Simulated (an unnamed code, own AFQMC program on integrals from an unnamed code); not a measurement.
# AlGa (singlet): AFQMC on the coupled-cluster ladder at distance Al1–Ga2 = 4.837 Å, cc-pVDZ

Aim: compute AlGa (singlet) with auxiliary-field quantum Monte Carlo on the same integrals as coupled cluster, and set the energies side by side.

Program: unnamed code, Gaussian basis, and an in-house AFQMC program on its integrals; all values are calculated. Level of theory: cc-pVDZ, frozen cores. These are calculated values, not measurements.

The runs, in order: Full CI; CCSD(T) on RHF; PBE (unrestricted); Full CI; CCSDT(Q) on RHF; CCSDTQ on RHF; r2SCAN (unrestricted); PBE0 (unrestricted); B3LYP (unrestricted); wB97M-V (unrestricted); B2PLYP (unrestricted); Phaseless AFQMC, CISD trial on RHF; Phaseless AFQMC, first-order trial on RHF; Phaseless AFQMC, first-order trial on RHF; UHF; CCSD(T) on UHF; CCSDT(Q) on UHF; CCSDTQ on UHF; Phaseless AFQMC, CISD trial on UHF; Phaseless AFQMC, first-order trial on UHF; Phaseless AFQMC, first-order trial on UHF.

10 further runs of the same task are left out: 10 that didn't finish.

## Step 1: The system

The geometry derives from a PBE0/def2-TZVP stationary point (not a proven minimum). One bond is set to the value named and the two fragments are kept rigid. No spin-orbit coupling is included. The filled d shell of Ga may be among the frozen orbitals whatever the setting's name suggests; the logs give the count.

2 atoms, charge 0, spin multiplicity 1.

Atoms are counted from 1 here; the program's logs count them from 0.

No contacts short enough for the rule that draws bonds.

## Step 2: Full CI

Input file in.yaml:

```yaml
crystal:
  periodic: [false, false, false]
  atoms:
    - {symbol: Al, position_ang: [0.000000, 0.000000, 0.000000]}
    - {symbol: Ga, position_ang: [0.000000, 0.000000, 4.837000]}
basis:
  gaussian: {orbitals: cc-pVDZ}
correlation: {method: fci, electrons: outside_noble_gas}
```

Command:

```console
$ dft run in.yaml --threads 1 --pin off --events-out ev --progress --plain --max-ram 24576MiB --backend cuda --devices 0, --max-vram 18GiB
```

What it wrote, shortened:

```text
Functional definition: HF
  name "HF"
  cite "Fock, Z. Phys. 61, 126 (1930) doi:10.1007/BF01340294"
  parent pbe
[...]
832 factors; integrals over basis functions are off by at most 1.8e-7 eV
[...]
mean field -58913.16919011 eV, -2165.0190349561 hartree, gradient 2.6e-6 eV, S^2 0.000000; 15 other end points of the search recorded, 0 dependent functions left out; unrestricted orbitals would lower it
[...]
determinant -58913.16919011 eV, -2165.0190349561 hartree, with singles and doubles -58916.76445819 eV, -2165.1511586213 hartree
determinant -58912.19177679 eV, -2164.9831156791 hartree, with singles and doubles -58916.21810219 eV, -2165.1310804086 hartree
determinant -58911.45728713 eV, -2164.9561236820 hartree, with singles and doubles -58915.87446708 eV, -2165.1184520514 hartree
determinant -58913.16919011 eV, -2165.0190349561 hartree, with singles and doubles -58916.77342183 eV, -2165.1514880290 hartree
determinant -58912.19177679 eV, -2164.9831156791 hartree, with singles and doubles -58916.51624616 eV, -2165.1420369973 hartree
unrestricted determinant -58914.48450981 eV, -2165.0673720636 hartree, S^2 1.0273
19 core orbitals not correlated: weight in the atoms' cores, before any rotation towards them, 1.000 or more for the frozen orbitals, at most 0.000 for the correlated occupied ones
reference -58913.16919011 eV, -2165.0190349561 hartree; 3, 3 occupied and 23, 23 virtual orbitals, 832 factors
state -58917.09224065 eV, -2165.1632044043 hartree
Total energy: -58917.09224065 eV, -2165.1632044043 hartree
```

Run time: 7 s. Hardware: 1 × NVIDIA H100 80GB HBM3 with 1 thread of AMD EPYC 7R13 (Zen 3), shared host; peak host memory 1.6 GiB.

From the report: 1,690,944 determinants, symmetry A1.

## Step 3: CCSD(T) on RHF

Changes to in.yaml since step 2:

```diff
@@ -7,2 +7,3 @@
   gaussian: {orbitals: cc-pVDZ}
-correlation: {method: fci, electrons: outside_noble_gas}
+magnetization: {spin_polarized: false}
+correlation: {method: ccsd_t, electrons: outside_noble_gas, hamiltonian_folder: ham}
```

Same command.

What it wrote, shortened:

```text
Functional definition: HF
  name "HF"
  cite "Fock, Z. Phys. 61, 126 (1930) doi:10.1007/BF01340294"
  parent pbe
[...]
506 factors; integrals over basis functions are off by at most 1.7e-4 eV
[...]
mean field -58913.16919931 eV, -2165.0190352944 hartree, gradient 7.9e-6 eV, S^2 0.000000; 14 other end points of the search recorded, 0 dependent functions left out; unrestricted orbitals would lower it
[...]
reference -58913.16919931 eV, -2165.0190352944 hartree; 3, 3 occupied and 23, 23 virtual orbitals, 506 factors
second order -2.38943409 eV of doubles, -0.00000000 eV of singles
cycle   1  -2.89376389 eV  change   -7.3e-1 eV  update   1.4e-1
[...]
cycle  15  -3.60420931 eV  change   -2.1e-7 eV  update   1.5e-6
perturbative correction -0.24689226 eV, -0.0090731231 hartree
WARN: these amplitudes may be one of several solutions (largest doubles amplitude 0.47, level shift 1.18 eV)
Total energy: -58917.02030088 eV, -2165.1605606666 hartree
```

It took 9.5 s on 1 × NVIDIA H100 80GB HBM3 with 1 thread of AMD EPYC 7R13 (Zen 3), shared host; peak host memory 1.6 GiB.

From the report: correlation -3.8511 eV; T1 0.037; largest double amplitude 0.47. The report flags that the cluster equations may have other roots.

This run also writes the integrals to the folder ham.

## Step 4: PBE (unrestricted)

Input file in.yaml:

```yaml
crystal:
  periodic: [false, false, false]
  atoms:
    - {symbol: Al, position_ang: [0.000000, 0.000000, 0.000000]}
    - {symbol: Ga, position_ang: [0.000000, 0.000000, 4.837000]}
basis:
  gaussian: {orbitals: cc-pVDZ}
magnetization: {spin_polarized: true, initial_magnetization: 0}
hamiltonian: {xc: {name: PBE}}
output: {orbitals: {seedname: orbitals}}
```

Command:

```console
$ dft run in.yaml --threads 1 --pin off --events-out ev --progress --plain --max-ram 8192MiB --backend cpu
```

What it wrote, shortened:

```text
Functional definition: PBE
  name "PBE"
  cite "Perdew, Burke & Ernzerhof, Phys. Rev. Lett. 77, 3865 (1996) doi:10.1103/PhysRevLett.77.3865"
  parent pbe
[...]
506 factors; integrals over basis functions are off by at most 1.7e-4 eV
[...]
mean field -58959.39727948 eV, -2166.7178859062 hartree, gradient 6.9e-6 eV, S^2 0.888708; 25 other end points of the search recorded, 0 dependent functions left out
reference -58959.39731262 eV, -2166.7178871240 hartree; 22, 22 occupied and 23, 23 virtual orbitals, 506 factors
Total energy: -58959.39731262 eV, -2166.7178871240 hartree
```

It took 15 s on 1 thread of AMD EPYC 7R13 (Zen 3), shared host; peak memory 1.6 GiB.

From the report: ⟨S²⟩ of the determinant 0.889 (pure singlet: 0.00). The determinant is far from a pure spin state, so its energy mixes those of several spin states (harmless only where they are near-degenerate, as at dissociation).

## Step 5: Full CI

Input file in.yaml:

```yaml
hamiltonian:
  integrals:
    folder: ../ham
correlation: {method: fci}
```

Command:

```console
$ dft run in.yaml --threads 1 --pin off --events-out ev --progress --plain --max-ram 24576MiB --backend cuda --devices 0, --max-vram 18GiB
```

What it wrote:

```text
Functional definition: HF
  name "HF"
  cite "Fock, Z. Phys. 61, 126 (1930) doi:10.1007/BF01340294"
  parent pbe
  exchange = exact_x
  correlation = 0
reference -58913.16919931 eV, -2165.0190352944 hartree; 3, 3 occupied and 23, 23 virtual orbitals, 506 factors
state -58917.09222593 eV, -2165.1632038634 hartree
Total energy: -58917.09222593 eV, -2165.1632038634 hartree
```

Wall time 11 s (1 × NVIDIA H100 80GB HBM3 with 1 thread of AMD EPYC 7R13 (Zen 3), shared host); peak host memory 1.6 GiB.

From the report: 1,690,944 determinants.

## Step 6: CCSDT(Q) on RHF

Input file in.yaml:

```yaml
crystal:
  periodic: [false, false, false]
  atoms:
    - {symbol: Al, position_ang: [0.000000, 0.000000, 0.000000]}
    - {symbol: Ga, position_ang: [0.000000, 0.000000, 4.837000]}
basis:
  gaussian: {orbitals: cc-pVDZ}
magnetization: {spin_polarized: false}
correlation: {method: ccsdt_q, electrons: outside_noble_gas}
```

Same command.

What it wrote, shortened:

```text
Functional definition: HF
  name "HF"
  cite "Fock, Z. Phys. 61, 126 (1930) doi:10.1007/BF01340294"
  parent pbe
[...]
832 factors; integrals over basis functions are off by at most 1.8e-7 eV
[...]
mean field -58913.16919011 eV, -2165.0190349561 hartree, gradient 2.6e-6 eV, S^2 0.000000; 16 other end points of the search recorded, 0 dependent functions left out; unrestricted orbitals would lower it
[...]
reference -58913.16919011 eV, -2165.0190349561 hartree; 3, 3 occupied and 23, 23 virtual orbitals, 832 factors
second order -2.38947349 eV of doubles, -0.00000000 eV of singles
cycle   1  -2.89378528 eV  change   -7.3e-1 eV  update   1.4e-1
[...]
cycle  25  -3.89973446 eV  change    2.9e-7 eV  update   2.7e-7
perturbative correction -0.01729923 eV, -0.0006357348 hartree
WARN: these amplitudes may be one of several solutions (largest doubles amplitude 0.56, level shift 1.18 eV)
Total energy: -58917.08622379 eV, -2165.1629832889 hartree
```

Run time: 13 s. Hardware: 1 × NVIDIA H100 80GB HBM3 with 1 thread of AMD EPYC 7R13 (Zen 3), shared host; peak host memory 1.6 GiB.

From the report: correlation -3.9170 eV; T1 0.041; largest double amplitude 0.56. The report flags that the cluster equations may have other roots.

## Step 7: CCSDTQ on RHF

Changes to in.yaml since step 6:

```diff
@@ -8,2 +8,2 @@
 magnetization: {spin_polarized: false}
-correlation: {method: ccsdt_q, electrons: outside_noble_gas}
+correlation: {method: ccsdtq, electrons: outside_noble_gas}
```

The command is unchanged.

What it wrote, shortened:

```text
Functional definition: HF
  name "HF"
  cite "Fock, Z. Phys. 61, 126 (1930) doi:10.1007/BF01340294"
  parent pbe
[...]
832 factors; integrals over basis functions are off by at most 1.8e-7 eV
[...]
mean field -58913.16919011 eV, -2165.0190349561 hartree, gradient 2.6e-6 eV, S^2 0.000000; 16 other end points of the search recorded, 0 dependent functions left out; unrestricted orbitals would lower it
[...]
reference -58913.16919011 eV, -2165.0190349561 hartree; 3, 3 occupied and 23, 23 virtual orbitals, 832 factors
second order -2.38947349 eV of doubles, -0.00000000 eV of singles
cycle   1  -2.89378566 eV  change   -7.3e-1 eV  update   1.4e-1
[...]
cycle  30  -3.92172362 eV  change   -3.4e-7 eV  update   2.3e-7
WARN: these amplitudes may be one of several solutions (largest doubles amplitude 0.56, level shift 1.18 eV)
Total energy: -58917.09091372 eV, -2165.1631556408 hartree
```

It took 15 s on 1 × NVIDIA H100 80GB HBM3 with 1 thread of AMD EPYC 7R13 (Zen 3), shared host; peak host memory 1.6 GiB.

From the report: correlation -3.9217 eV; T1 0.041; largest double amplitude 0.56. The report flags that the cluster equations may have other roots.

## Step 8: r2SCAN (unrestricted)

Changes to in.yaml since step 7:

```diff
@@ -7,3 +7,3 @@
   gaussian: {orbitals: cc-pVDZ}
-magnetization: {spin_polarized: false}
-correlation: {method: ccsdtq, electrons: outside_noble_gas}
+magnetization: {spin_polarized: true, initial_magnetization: 0}
+hamiltonian: {xc: {name: r2SCAN}}
```

Command:

```console
$ dft run in.yaml --threads 1 --pin off --events-out ev --progress --plain --max-ram 8192MiB --backend cpu
```

What it wrote, shortened:

```text
Functional definition: r2SCAN
  name "r2SCAN"
  cite "Furness, Kaplan, Ning, Perdew & Sun, J. Phys. Chem. Lett. 11, 8208 (2020) doi:10.1021/acs.jpclett.0c02405"
  cite "Furness, Kaplan, Ning, Perdew & Sun, J. Phys. Chem. Lett. 11, 9248 (2020) doi:10.1021/acs.jpclett.0c03077"
  parent r2scan
[...]
506 factors; integrals over basis functions are off by at most 1.7e-4 eV
[...]
mean field -58969.54418028 eV, -2167.0907776328 hartree, gradient 2.3e-6 eV, S^2 0.954950; 32 other end points of the search recorded, 0 dependent functions left out
reference -58969.54419563 eV, -2167.0907781967 hartree; 22, 22 occupied and 23, 23 virtual orbitals, 506 factors
Total energy: -58969.54419563 eV, -2167.0907781967 hartree
```

Wall time 46 s (1 thread of AMD EPYC 7R13 (Zen 3), shared host); peak memory 1.6 GiB.

From the report: ⟨S²⟩ of the determinant 0.955 (pure singlet: 0.00). The determinant is far from a pure spin state, so its energy mixes those of several spin states (harmless only where they are near-degenerate, as at dissociation).

## Step 9: PBE0 (unrestricted)

Changes to in.yaml since step 8:

```diff
@@ -8,2 +8,3 @@
 magnetization: {spin_polarized: true, initial_magnetization: 0}
-hamiltonian: {xc: {name: r2SCAN}}
+hamiltonian: {xc: {name: PBE0}}
+output: {orbitals: {seedname: orbitals}}
```

Same command.

What it wrote, shortened:

```text
Functional definition: PBE0
  name "PBE0"
  cite "Adamo & Barone, J. Chem. Phys. 110, 6158 (1999) doi:10.1063/1.478522"
  cite "Perdew, Burke & Ernzerhof, Phys. Rev. Lett. 77, 3865 (1996) doi:10.1103/PhysRevLett.77.3865"
  parent pbe
[...]
506 factors; integrals over basis functions are off by at most 1.7e-4 eV
[...]
mean field -58960.92570467 eV, -2166.7740544959 hartree, gradient 2.6e-6 eV, S^2 0.939261; 26 other end points of the search recorded, 0 dependent functions left out
reference -58960.92573082 eV, -2166.7740554568 hartree; 22, 22 occupied and 23, 23 virtual orbitals, 506 factors
Total energy: -58960.92573082 eV, -2166.7740554568 hartree
```

Run time: 19 s. Hardware: 1 thread of AMD EPYC 7R13 (Zen 3), shared host; peak memory 1.6 GiB.

From the report: ⟨S²⟩ of the determinant 0.939 (pure singlet: 0.00). The determinant is far from a pure spin state, so its energy mixes those of several spin states (harmless only where they are near-degenerate, as at dissociation).

## Step 10: B3LYP (unrestricted)

Changes to in.yaml since step 9:

```diff
@@ -8,3 +8,2 @@
 magnetization: {spin_polarized: true, initial_magnetization: 0}
-hamiltonian: {xc: {name: PBE0}}
-output: {orbitals: {seedname: orbitals}}
+hamiltonian: {xc: {name: B3LYP}}
```

Same command.

What it wrote, shortened:

```text
Functional definition: B3LYP
  name "B3LYP"
  cite "Stephens, Devlin, Chabalowski & Frisch, J. Phys. Chem. 98, 11623 (1994) doi:10.1021/j100096a001"
  cite "Becke, Phys. Rev. A 38, 3098 (1988) doi:10.1103/PhysRevA.38.3098"
  cite "Lee, Yang & Parr, Phys. Rev. B 37, 785 (1988) doi:10.1103/PhysRevB.37.785"
  cite "Vosko, Wilk & Nusair, Can. J. Phys. 58, 1200 (1980) doi:10.1139/p80-159"
[...]
506 factors; integrals over basis functions are off by at most 1.7e-4 eV
[...]
mean field -58973.05174028 eV, -2167.2196780850 hartree, gradient 8.4e-6 eV, S^2 0.911541; 23 other end points of the search recorded, 0 dependent functions left out
reference -58973.05194703 eV, -2167.2196856831 hartree; 22, 22 occupied and 23, 23 virtual orbitals, 506 factors
Total energy: -58973.05194703 eV, -2167.2196856831 hartree
```

Wall time 18 s (1 thread of AMD EPYC 7R13 (Zen 3), shared host); peak memory 1.6 GiB.

From the report: ⟨S²⟩ of the determinant 0.912 (pure singlet: 0.00). The determinant is far from a pure spin state, so its energy mixes those of several spin states (harmless only where they are near-degenerate, as at dissociation).

## Step 11: wB97M-V (unrestricted)

Changes to in.yaml since step 10:

```diff
@@ -8,2 +8,3 @@
 magnetization: {spin_polarized: true, initial_magnetization: 0}
-hamiltonian: {xc: {name: B3LYP}}
+hamiltonian: {xc: {name: wB97M-V}}
+output: {orbitals: {seedname: orbitals}}
```

Same command.

What it wrote, shortened:

```text
Functional definition: wB97M-V
  name "wB97M-V"
  cite "Mardirossian & Head-Gordon, J. Chem. Phys. 144, 214110 (2016) doi:10.1063/1.4952647"
  cite "Becke, J. Chem. Phys. 107, 8554 (1997) doi:10.1063/1.475007"
  cite "Vydrov & Van Voorhis, J. Chem. Phys. 133, 244103 (2010) doi:10.1063/1.3521275"
  # Of w^i u^j: cxij and so on, Table III.
[...]
  gx(w, u) = 1 - cx + cx01*u + cx10*w
[...]
506 factors; integrals over basis functions are off by at most 1.7e-4 eV
148 factors; integrals over basis functions are off by at most 1.8e-5 eV
[...]
mean field -58967.78765475 eV, -2167.0262265099 hartree, gradient 9.9e-6 eV, S^2 0.937662; 11 other end points of the search recorded, 0 dependent functions left out
reference -58967.78769093 eV, -2167.0262278394 hartree; 22, 22 occupied and 23, 23 virtual orbitals, 506 factors
Total energy: -58967.78769093 eV, -2167.0262278394 hartree
```

Wall time 30 s (1 thread of AMD EPYC 7R13 (Zen 3), shared host); peak memory 1.6 GiB.

From the report: ⟨S²⟩ of the determinant 0.938 (pure singlet: 0.00). The determinant is far from a pure spin state, so its energy mixes those of several spin states (harmless only where they are near-degenerate, as at dissociation).

[end of part 1 of 3]
